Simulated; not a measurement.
# TiO2(110) (I4_1/amd bulk, slab 6 Å thick) with one adsorbed CH4 per surface cell: relaxation and tunnelling images, part 3 of 4

The task: relax TiO2(110) (I4_1/amd bulk, slab 6 Å thick) with one adsorbed CH4 per surface cell and compute the vacuum tail of its states by energy, as an STM tip samples it, and see how charge moves on adsorption.

DFT PBE+D3(BJ), scalar-relativistic, plane waves, PAW.

## 6. Slab and adsorbate together, for the difference

input.yaml

```yaml
crystal:
  lattice:
    - [5.35279833, 0.0, 0.0]
    - [-2.67639917, 4.757, 0.0]
    - [0.0, 0.0, 25.6024981246]
  atoms:
    - { symbol: Ti, position: [0.5, 0.0, 0.3319988526] }
    - { symbol: O, position: [0.2934, 0.5868, 0.3319988526] }
    - { symbol: O, position: [0.7066, 0.4132, 0.3319988526] }
    - { symbol: Ti, position: [0.0, 0.5, 0.3842671667] }
    - { symbol: O, position: [0.7934, 0.0868, 0.3842671667] }
    - { symbol: O, position: [0.2066, 0.9132, 0.3842671667] }
    - { symbol: Ti, position: [2.80294e-05, 1.81944e-05, 0.4358653661] }
    - { symbol: O, position: [0.7961802253, 0.59020095, 0.4401810827] }
    - { symbol: O, position: [0.203867267, 0.4097585098, 0.4401827352] }
    - { symbol: Ti, position: [0.5000214673, 0.4999534088, 0.4983702325] }
    - { symbol: O, position: [0.2759012632, 0.0655024309, 0.4898904126] }
    - { symbol: O, position: [0.7241532903, 0.934425753, 0.4898861623] }
    - { symbol: Ti, position: [0.5000393225, -4.41085e-05, 0.5328657393] }
    - { symbol: O, position: [0.3292922847, 0.6214034023, 0.5485983363] }
    - { symbol: O, position: [0.6708424709, 0.3785032696, 0.5485893993] }
    - { symbol: H, position: [-0.0015081766, 0.5082119733, 0.6310781858] }
    - { symbol: C, position: [-0.0019044538, 0.5033941576, 0.6738169451] }
    - { symbol: H, position: [0.0144054582, 0.3210622597, 0.6872321381] }
    - { symbol: H, position: [0.181455327, 0.6952755079, 0.688902225] }
    - { symbol: H, position: [0.799114026, 0.4888416882, 0.6885523078] }
basis:
  ecutwfc: 600.0
  fft_grid_basis: typed
kpoints:
  mp_grid: { grid: [6, 6, 1] }
hamiltonian:
  xc: pbe
  dispersion: d3bj
  pseudopotentials: { kind: paw }
scf:
  occupations: { method: gaussian, width: 0.05 }
output:
  forces: true
  eigenvalues: true
  write_density: true
  volumetric_format: npy
  bader: true
efield:
  axis: 3
  dipole_correction: true
  ramp_width: 0.04
checkpoint:
  read: start.run
  write: ck
  compress: false
  write_wavefunctions: false
  write_every: 100000
```

Started as:

```
dft run input.yaml --threads 4 --pin off --max-ram 8847MiB --backend cpu --events-out ev --progress --plain --runs-dir out
```

The log of the run:

```text
Warning: checkpoint.read: spin treatment differs: saved collinear, current unpolarized; the saved charge density seeds this run and the saved magnetisation is not carried: this deck is unpolarised; the saved density holds an absolute magnetisation of 1.9e-5 μB; saved orbitals and DFT+U occupations are not carried; the saved PAW projector densities are carried summed over spin
Warning: RAYON_NUM_THREADS=4 ignored (pool sized by the plan → 4); use --threads N
Engine: dft, x86_64-unknown-linux-gnu
Pseudopotentials: kind: paw
Pseudopotential: Ti, paw, valence charge 12, recommended cutoff 420 eV (normal), Ti.paw
Pseudopotential: O, paw, valence charge 6, recommended cutoff 420 eV (normal), O.paw
Pseudopotential: H, paw, valence charge 1, recommended cutoff 420 eV (normal), H.paw
Pseudopotential: C, paw, valence charge 4, recommended cutoff 420 eV (normal), C.paw
Functional definition: PBE
  parameter kappa = 0.804
  parameter beta = 0.06672455060314922
  exchange = pbe_x(kappa = kappa, mu = beta*pi^2/3)
  correlation = pbe_c(beta = beta)
Crystal: 20 atoms, lattice volume = 651.923 Å³
Basis set: ecut = 600 eV, 21767 PW (Γ), exchange–correlation on 90×90×432 points (8 copies of the dense FFT grid, shifted against one another)
Bands: 84, of which v1, the nominal top of the filled ones, is band 64 counted from 1 (63 counted from 0)
Symmetry: 1 space group operations
Space group: P1 (ITA 1), of the structure as read, at distance tolerance 8.7e-5 Å
k-points: 20 of 36 (time reversal used)
Non-local potential: Ti, projectors of the file, l = 0: 3, l = 1: 2, l = 2: 3, l = 3: 1
Non-local potential: O, projectors of the file, l = 0: 2, l = 1: 2, l = 2: 1
Non-local potential: H, projectors of the file, l = 0: 2, l = 1: 1
Non-local potential: C, projectors of the file, l = 0: 2, l = 1: 2, l = 2: 1
PAW form: soft (Blöchl's): semilocal exchange-correlation on the pseudo side does not see the compensation charge
PAW one-centre angular grid: Ti, 590 points (default); XC on 64 Gauss nodes
PAW one-centre angular grid: O, 110 points (default); XC on 64 Gauss nodes
PAW one-centre angular grid: H, 110 points (default); XC on 64 Gauss nodes
PAW one-centre angular grid: C, 110 points (default); XC on 64 Gauss nodes
Initial density: read from a saved state, or passed on in memory by an earlier SCF of this step, an earlier step, the calling program or the single point that the run made first
Initial wavefunctions: pseudopotential atomic-orbital guess
Functional: x = pbe(κ = 0.804, μ = 0.2195149727645171), c = pbe(β = 0.06672455060314922)
iter 1 solved again at ethr=9.25e-8 eV; its pass at ethr=3.10e-3 eV (dr2=1.18e-4 eV) is discarded
SCF iter   1: F=—  HF=-18506.992075 eV  |F-HF|=—  |Δ(HF+E_count)|=         —  Δρ=2.05e-6  dr2=2.47e-8  ethr=9.25e-8  p=-0.242 e·Å  D=-6.71e-2 V/Å  ΔV_dip=1.72 eV  dr2_dipole=5.29e-11  V_vac-E_F(+/−)=5.98/4.26 eV  ⟨swp⟩=4.3  Hψ=12193  notcnv=0
efield: sawtooth ramp at fractional position 0.9800 (handed on by an earlier solve), width 0.0400; the density the first Hamiltonian is built on has a dipole p = -0.242 e·Å; the dipole correction subtracts the counter field D = -6.71e-2 V/Å, which shifts the + side's vacuum level by +1.72 eV against the − side's; the planar-averaged density in the ramp window peaks in size at 1.4e-6 e/Å³
eigensolver tolerance schedule: the retry pair's looser diagonalisation over-reported the residual by 4799.32 of it (diagonalisation noise at 0.17 of the residual, at the tolerance the schedule requests for it); recorded, not acted on — ethr = c·dr2/N_el stays at c = 1.0e-1
preconditioner: auto → Resta (q_TF=auto, 2.080 Å⁻¹)  ε∞=3.1  [insulator: Δε(μ)=1.636 eV  Ē_g=9.476 eV  σ=0.050 eV  W_gap=1.00  n_scr=94 (ndim 8)  ℏωp=13.6 eV  f_vac=0.635  D(μ)=0.00/eV (n_scr^D=0)  ε∞_Penn≈3.1  vacuum switching on, ρ_ref=6.5e-3 e/Å³]
SCF iter   2: F=—  HF=-18506.992099 eV  |F-HF|=—  |Δ(HF+E_count)|=   2.33e-5  Δρ=1.81e-6  dr2=2.52e-8  ethr=1.93e-11  p=-0.242 e·Å  D=-6.71e-2 V/Å  ΔV_dip=1.72 eV  dr2_dipole=1.96e-10  V_vac-E_F(+/−)=5.98/4.26 eV  ⟨swp⟩=10.3  Hψ=7249  notcnv=0
SCF iter   3: F=-18506.992099 eV  HF=-18506.992099 eV  |F-HF|=6.09e-9  |Δ(HF+E_count)|=  9.42e-10  Δρ=1.14e-6  dr2=9.57e-9  ethr=1.93e-11  p=-0.242 e·Å  D=-6.71e-2 V/Å  ΔV_dip=1.72 eV  dr2_dipole=1.11e-11  V_vac-E_F(+/−)=5.98/4.26 eV  ⟨swp⟩=2.0  Hψ=4947  notcnv=0
SCF 1 converged in 3 iterations: F = -18506.992099 eV  dr2 = 9.57e-9
SCF converged after 3 iterations
Free energy (F): -18506.992099 eV
Harris-Foulkes:  -18506.992099 eV  (|F-HF|=6.09e-9)
Internal energy: -18506.992099 eV  (E = F + TS)
E sigma→0 (E₀):  -18506.992099 eV
Fermi energy:    -1.437749 eV
Dipole field:    D = -0.067071 V/Å  (p = -0.241642 e·Å, saw-weighted, corrected)
Work function:   Φ+ = 5.9811 eV   Φ− = 4.2639 eV
Levels:          The Fermi level and band energies are counted from a zero that moves with the ramp; work functions are not
--- Per-component energies (eV) ---
  E_band       = -2346.930504
  E_kinetic    = 3250.496155
  E_local      = -128177.530347  (includes V_loc(G=0)·N_el)
  E_nonlocal   = 532.159578
  E_hartree    = 62459.011931
  E_xc         = -1309.854993
  E_vxc        = -1657.286805  (∫ρ·V_xc dr)
  E_paw        = -6908.303613  (= ΣΔE_a)
  E_vpaw       = -1202.388120  (= ΣTr[D̂ρ^β])
  E_aug_tail   = 0.005965  (compensation charges beyond the density's cutoff)
  E_efield     = 0.008104  (sawtooth field / dipole correction)
  E_vefield    = -10.406134  (∫n·V_field dr)
  E_ewald      = 51649.412258
  E_disp       = -2.397136  (pairwise vdW)
  E_smearing   = -0.000000  (= −TS)
  E_closure    = 0.000000  (closes the sum)
  Σ components = -18506.992099   (vs F -18506.992099, Δ=0.00e0)
--- Forces (eV/Å), atoms counted from 1 ---
  atom   1  Ti     0.00027402    -0.00001040     4.62076916
  atom   2  O     -0.20394160     2.16950220    -0.55101154
  atom   3  O      0.20442011    -2.16913298    -0.55078059
  atom   4  Ti    -0.00065945    -0.00063679    -0.86807480
  atom   5  O     -0.73155295    -1.52371500    -1.31709739
  atom   6  O      0.73243777     1.52347387    -1.31793587
  atom   7  Ti     0.00041789    -0.00034308    -0.01416835
  atom   8  O      0.00468595     0.00503165    -0.00914744
  atom   9  O     -0.00468355    -0.00477948    -0.00913861
  atom  10  Ti     0.00063262    -0.00015526     0.02133501
  atom  11  O     -0.00805848     0.00857159     0.00027991
  atom  12  O      0.00720114    -0.00901619     0.00060227
  atom  13  Ti    -0.00011213    -0.00011227    -0.00053842
  atom  14  O      0.00608724    -0.01904191    -0.00199306
  atom  15  O     -0.00634230     0.01954157    -0.00232207
  atom  16  H     -0.00048624     0.00088468    -0.00343905
  atom  17  C      0.00194877    -0.00205119     0.00088803
  atom  18  H     -0.00096019     0.00065368     0.00124559
  atom  19  H      0.00020625     0.00089937     0.00028521
  atom  20  H     -0.00152213     0.00043909     0.00034187
  max |Σ_I F_I| component: 9.99e-5 eV/Å
--- Band table (eV; the first three rows and the last of 20) ---
  k-point 0: bands = ["-59.4474", "-58.8416", "-58.5774", "-58.4920", "-58.3384", "-35.8388", "-35.8030", "-35.4698", "-35.2309", "-35.1928", "-35.1712", "-35.0829", "-34.8437", "-34.8140", "-34.7990", "-34.7668", "-34.7229", "-34.7159", "-34.7064", "-34.4938", "-20.0518", "-19.4971", "-19.2144", "-18.9844", "-18.7332", "-18.4278", "-18.1789", "-18.1395", "-17.7220", "-17.5752", "-12.4430", "-7.0317", "-6.8491", "-6.8264", "-6.6125", "-6.6060", "-6.3512", "-6.0850", "-5.8364", "-5.5203", "-5.5003", "-5.2812", "-5.2314", "-5.0076", "-4.9548", "-4.8181", "-4.8030", "-4.7978", "-4.7004", "-4.5747", "-4.4381", "-4.2648", "-4.2146", "-3.9214", "-3.7777", "-3.7354", "-3.7071", "-3.1876", "-3.0086", "-3.0036", "-2.7028", "-2.5648", "-2.3662", "-2.2559", "-0.6196", "0.2171", "0.3156", "0.4836", "0.6884", "0.6977", "0.8345", "1.1005", "1.1830", "1.2702", "1.5052", "1.6289", "1.7286", "1.7537", "1.9782", "2.0537", "2.3672", "2.7841", "2.8039", "2.9592"]
  k-point 1: bands = ["-59.4473", "-58.8413", "-58.5766", "-58.4923", "-58.3394", "-35.8410", "-35.8003", "-35.4665", "-35.2293", "-35.1909", "-35.1515", "-35.0742", "-34.8421", "-34.8208", "-34.8030", "-34.7803", "-34.7225", "-34.7213", "-34.7001", "-34.5110", "-19.9918", "-19.4636", "-19.2566", "-19.0132", "-18.7047", "-18.3996", "-18.2010", "-18.1317", "-17.7611", "-17.6168", "-12.4392", "-7.0056", "-6.8793", "-6.7977", "-6.6275", "-6.5059", "-6.2632", "-6.0850", "-5.9426", "-5.7097", "-5.4189", "-5.3107", "-5.1983", "-5.1280", "-4.9638", "-4.8467", "-4.8102", "-4.7945", "-4.7418", "-4.5638", "-4.3472", "-4.1597", "-4.0210", "-3.8773", "-3.8054", "-3.7398", "-3.5601", "-3.2313", "-3.1443", "-2.9645", "-2.7670", "-2.6479", "-2.4796", "-2.3449", "-0.6011", "0.1766", "0.3831", "0.4978", "0.6126", "0.7843", "0.8804", "1.1423", "1.1801", "1.3107", "1.4807", "1.5426", "1.7340", "1.8180", "1.9709", "2.0862", "2.3202", "2.7697", "2.8105", "2.9983"]
  k-point 2: bands = ["-59.4472", "-58.8408", "-58.5748", "-58.4928", "-58.3415", "-35.8447", "-35.7959", "-35.4601", "-35.2278", "-35.1869", "-35.1151", "-35.0305", "-34.8548", "-34.8451", "-34.8329", "-34.7795", "-34.7285", "-34.7195", "-34.6930", "-34.5471", "-19.8356", "-19.4391", "-19.3117", "-19.0918", "-18.6188", "-18.3357", "-18.3153", "-18.0464", "-17.8552", "-17.7221", "-12.4315", "-6.9864", "-6.9202", "-6.8053", "-6.6098", "-6.4340", "-6.1718", "-6.0826", "-5.9124", "-5.7270", "-5.4553", "-5.3144", "-5.2188", "-5.0767", "-4.9366", "-4.9020", "-4.8304", "-4.7914", "-4.7067", "-4.5387", "-4.4151", "-4.2718", "-3.9360", "-3.8314", "-3.7681", "-3.5574", "-3.4830", "-3.3370", "-3.1589", "-3.0148", "-2.8710", "-2.8332", "-2.6118", "-2.4152", "-0.5714", "0.1845", "0.4182", "0.5258", "0.5313", "0.8764", "0.9277", "1.1564", "1.2098", "1.3447", "1.4356", "1.5147", "1.7723", "1.8909", "1.9908", "2.1032", "2.2407", "2.7301", "2.8769", "3.1799"]
  k-point 19: bands = ["-59.4474", "-58.8409", "-58.5736", "-58.4928", "-58.3425", "-35.8388", "-35.8031", "-35.4698", "-35.2131", "-35.1937", "-35.1207", "-34.9466", "-34.9270", "-34.8422", "-34.8237", "-34.7806", "-34.7203", "-34.7178", "-34.6982", "-34.5675", "-19.6810", "-19.6726", "-19.2363", "-19.1048", "-18.5827", "-18.3951", "-18.3033", "-17.9836", "-17.8551", "-17.7584", "-12.4264", "-7.0571", "-6.9310", "-6.7850", "-6.7041", "-6.2398", "-6.0848", "-6.0120", "-5.8973", "-5.4716", "-5.4579", "-5.2095", "-5.0857", "-4.9741", "-4.9329", "-4.9243", "-4.9207", "-4.8307", "-4.5886", "-4.5784", "-4.2754", "-4.2648", "-4.1890", "-4.1075", "-3.9197", "-3.7447", "-3.5699", "-3.2365", "-3.1743", "-3.0673", "-3.0361", "-2.9930", "-2.7302", "-2.5422", "-0.2331", "0.2701", "0.3351", "0.5545", "0.8688", "0.8694", "1.0271", "1.1107", "1.2803", "1.3671", "1.5531", "1.6506", "1.7430", "1.7749", "1.8726", "2.0334", "2.2046", "2.7079", "2.9495", "3.1535"]
--- Bader charges: 20 sites ---
  site symbol  charge [e]  shift [e]
     0     Ti      2.1048     0.0034
     1      O     -1.0615     0.0016
     2      O     -1.0615     0.0016
     3     Ti      2.2350     0.0038
     4      O     -1.1165     0.0024
     5      O     -1.1165     0.0024
     6     Ti      2.2854     0.0047
     7      O     -1.1445     0.0014
     8      O     -1.1445     0.0014
     9     Ti      2.2049     0.0037
    10      O     -1.1162     0.0037
    11      O     -1.1161     0.0037
    12     Ti      2.1536     0.0091
    13      O     -1.0510     0.0033
    14      O     -1.0511     0.0033
    15      H      0.0453     0.0071
    16      C     -0.0709     0.0257
    17      H      0.0069     0.0062
    18      H      0.0048     0.0061
    19      H      0.0097     0.0063
  estimated error of the sums over rays = 5.7e-4 e
```

Run time: 64 s. Hardware: 4 threads of Intel Xeon 6975P-C (Granite Rapids), shared host; peak memory 3 GiB.

Read from this run: gap on the mesh 1.64 eV; dipole along +c -0.242 e·Å per cell.

(Continued in part 4 of 4.)
